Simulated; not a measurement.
## Molecular dynamics of Ca8AlCl3F16

Input file:

```yaml
accuracy: low
crystal:
  lattice:
    - [5.3485, 0.0, 0.0]
    - [0.0, 5.3485, 0.0]
    - [0.0, 0.0, 22.359875]
  atoms:
    - { symbol: Ca, position: [0.0, 0.0, 0.044723] }
    - { symbol: F, position: [0.25233501, 0.74634437, 0.22786459] }
    - { symbol: F, position: [0.25262943, 0.24635552, 0.23173829] }
    - { symbol: Ca, position: [0.00196901, 0.4974869, 0.1743504] }
    - { symbol: F, position: [0.25, 0.25, 0.1045232] }
    - { symbol: F, position: [0.25, 0.75, 0.1045232] }
    - { symbol: Ca, position: [0.50170531, -0.00264649, 0.1744069] }
    - { symbol: F, position: [0.75, 0.75, 0.1045232] }
    - { symbol: F, position: [0.75, 0.25, 0.1045232] }
    - { symbol: Ca, position: [0.5, 0.5, 0.044723] }
    - { symbol: F, position: [0.75404061, 0.24553952, 0.23010558] }
    - { symbol: F, position: [0.7525206, 0.74686468, 0.23123858] }
    - { symbol: Ca, position: [0.00136209, -0.00221428, 0.30161734] }
    - { symbol: F, position: [0.13320056, 0.85701277, 0.45789179] }
    - { symbol: F, position: [0.2987498, 0.3290304, 0.49269271] }
    - { symbol: Ca, position: [0.00046659, 0.50512931, 0.42624563] }
    - { symbol: F, position: [0.24932171, 0.25359908, 0.36018261] }
    - { symbol: F, position: [0.26245883, 0.74628357, 0.34906353] }
    - { symbol: Ca, position: [0.48585352, -0.00380754, 0.425795] }
    - { symbol: F, position: [0.75404936, 0.74413595, 0.35846324] }
    - { symbol: F, position: [0.74818206, 0.24511313, 0.35685622] }
    - { symbol: Ca, position: [0.50664841, 0.49317611, 0.29913296] }
    - { symbol: F, position: [0.75610021, 0.24333747, 0.48320265] }
    - { symbol: F, position: [0.6364872, 0.67916902, 0.48264879] }
    - { symbol: Al, position: [0.56147801, 0.4319489, 0.53414434] }
    - { symbol: Cl, position: [0.33140557, 0.67400648, 0.603472] }
    - { symbol: Cl, position: [0.6411721, 0.174224, 0.61016935] }
    - { symbol: Cl, position: [0.84310319, 0.67654388, 0.60258974] }
basis:
  ecutwfc: 420.0
kpoints:
  mp_grid: { grid: [2, 2, 1] }
hamiltonian:
  xc: pbe
  pseudopotentials: { kind: paw, paw: { folder: soft_1 } }
scf:
  occupations: { method: fermi_dirac, width: 0.05 }
  lower_state_search: "off"
md:
  timestep: 3.0
  n_steps: 300
  ensemble: nve
  temperature: 1000.0
  initial_velocities: maxwell_boltzmann
  seed: 982009
  constraints: [{ sites: [0, 4, 5, 7, 8, 9] }]
```

Command:

```bash
$ dft run input.yaml --threads 2 --pin off --max-ram 5120MiB --backend cpu --events-out ev --progress --plain --runs-dir out
```

It starts from a partly relaxed structure (largest force component 0.21 eV/Å).

Output, in part (step lines):

```
md step     0: t =     0.00 fs  T =  1000.0 K  F+E_penalty+E_count = -31291.62319587 eV  E_kin = 2.843720 eV  conserved = -31288.77947589 eV  (22 SCF iters)
md step     1: t =     3.00 fs  T =   978.1 K  F+E_penalty+E_count = -31291.56002909 eV  E_kin = 2.781497 eV  conserved = -31288.77853204 eV  (13 SCF iters)
md step     2: t =     6.00 fs  T =   913.3 K  F+E_penalty+E_count = -31291.37354082 eV  E_kin = 2.597227 eV  conserved = -31288.77631376 eV  (13 SCF iters)
md step     3: t =     9.00 fs  T =   817.8 K  F+E_penalty+E_count = -31291.09889850 eV  E_kin = 2.325477 eV  conserved = -31288.77342152 eV  (12 SCF iters)
md step     4: t =    12.00 fs  T =   707.7 K  F+E_penalty+E_count = -31290.78288883 eV  E_kin = 2.012590 eV  conserved = -31288.77029845 eV  (12 SCF iters)
md step     5: t =    15.00 fs  T =   600.8 K  F+E_penalty+E_count = -31290.47593182 eV  E_kin = 1.708504 eV  conserved = -31288.76742783 eV  (7 SCF iters)
md step     6: t =    18.00 fs  T =   512.8 K  F+E_penalty+E_count = -31290.22363388 eV  E_kin = 1.458157 eV  conserved = -31288.76547686 eV  (6 SCF iters)
md step     7: t =    21.00 fs  T =   454.1 K  F+E_penalty+E_count = -31290.05637204 eV  E_kin = 1.291295 eV  conserved = -31288.76507691 eV  (6 SCF iters)
[... lines left out ...]
md step   300: t =   900.00 fs  T =   471.1 K  F+E_penalty+E_count = -31290.10917806 eV  E_kin = 1.339603 eV  conserved = -31288.76957487 eV  (14 SCF iters)
```

The steps, from the saved trajectory:

```
time (fs)  T (K)  potential energy less start (eV)  conserved less start (meV/atom)
        0   1000                             0.000                             0.00
       30    434                             1.618                             0.30
       60    531                             1.343                             0.30
       90    572                             1.229                             0.40
      120    397                             1.727                             0.45
      150    656                             0.985                             0.28
      180    534                             1.334                             0.30
      210    395                             1.732                             0.38
      240    523                             1.364                             0.29
      270    502                             1.425                             0.32
      300    545                             1.303                             0.30
      330    583                             1.193                             0.28
      360    484                             1.479                             0.37
      390    556                             1.271                             0.33
      420    530                             1.344                             0.29
      450    574                             1.220                             0.30
      480    507                             1.411                             0.36
      510    519                             1.379                             0.34
      540    494                             1.450                             0.37
      570    419                             1.665                             0.42
      600    503                             1.422                             0.35
      630    500                             1.431                             0.33
      660    554                             1.278                             0.34
      690    471                             1.514                             0.37
      720    661                             0.969                             0.15
      750    427                             1.639                             0.38
      780    608                             1.123                             0.34
      810    500                             1.429                             0.28
      840    566                             1.242                             0.27
      870    517                             1.381                             0.29
      900    471                             1.514                             0.35
```

The run went to its last step. The conserved energy stayed within 0.52 meV per atom of its start (net change 0.35 meV per atom), so the integration is sound. Over the second half the temperature averaged 0.53 of the 1000 K drawn at the start: a run that starts near a minimum puts about half its kinetic energy into the potential. A run of 0.9 ps of so small a system gives no equilibrium averages. Limits of this set-up: coarse k mesh, slab without dipole correction, no dispersion correction for a molecule that may bind weakly, low accuracy level.

Mean squared displacements from the first frame to the last: Ca 0.09 Å², F 0.21 Å², Al 0.17 Å², Cl 0.86 Å².

Last frame:

```xyz
28
Lattice="5.3485 0.0000 0.0000 0.0000 5.3485 0.0000 0.0000 0.0000 22.3599" Properties=species:S:1:pos:R:3
Ca 0.000 0.000 1.000
F 1.002 4.563 5.260
F 1.800 1.821 4.875
Ca 0.128 2.826 3.952
F 1.337 1.337 2.337
F 1.337 4.011 2.337
Ca 2.888 0.067 4.041
F 4.011 4.011 2.337
F 4.011 1.337 2.337
Ca 2.674 2.674 1.000
F 4.359 1.275 5.301
F 3.841 3.868 5.203
Ca -0.121 -0.072 7.049
F 0.819 4.669 10.284
F 1.531 1.842 11.150
Ca -0.084 2.871 9.948
F 1.446 0.968 7.925
F 1.068 3.458 7.700
Ca 2.638 0.290 9.874
F 3.782 4.200 8.542
F 4.222 1.528 8.330
Ca 2.761 2.422 6.621
F 4.019 1.390 11.702
F 3.331 3.611 10.919
Al 2.801 2.446 12.273
Cl 1.549 3.810 13.630
Cl 2.003 1.212 14.124
Cl 4.195 3.625 13.664
```

The run took 14 min on 2 threads of AMD EPYC 9R45 96-Core Processor (Zen 5), with other jobs on the host, peak memory 1.5 GiB.
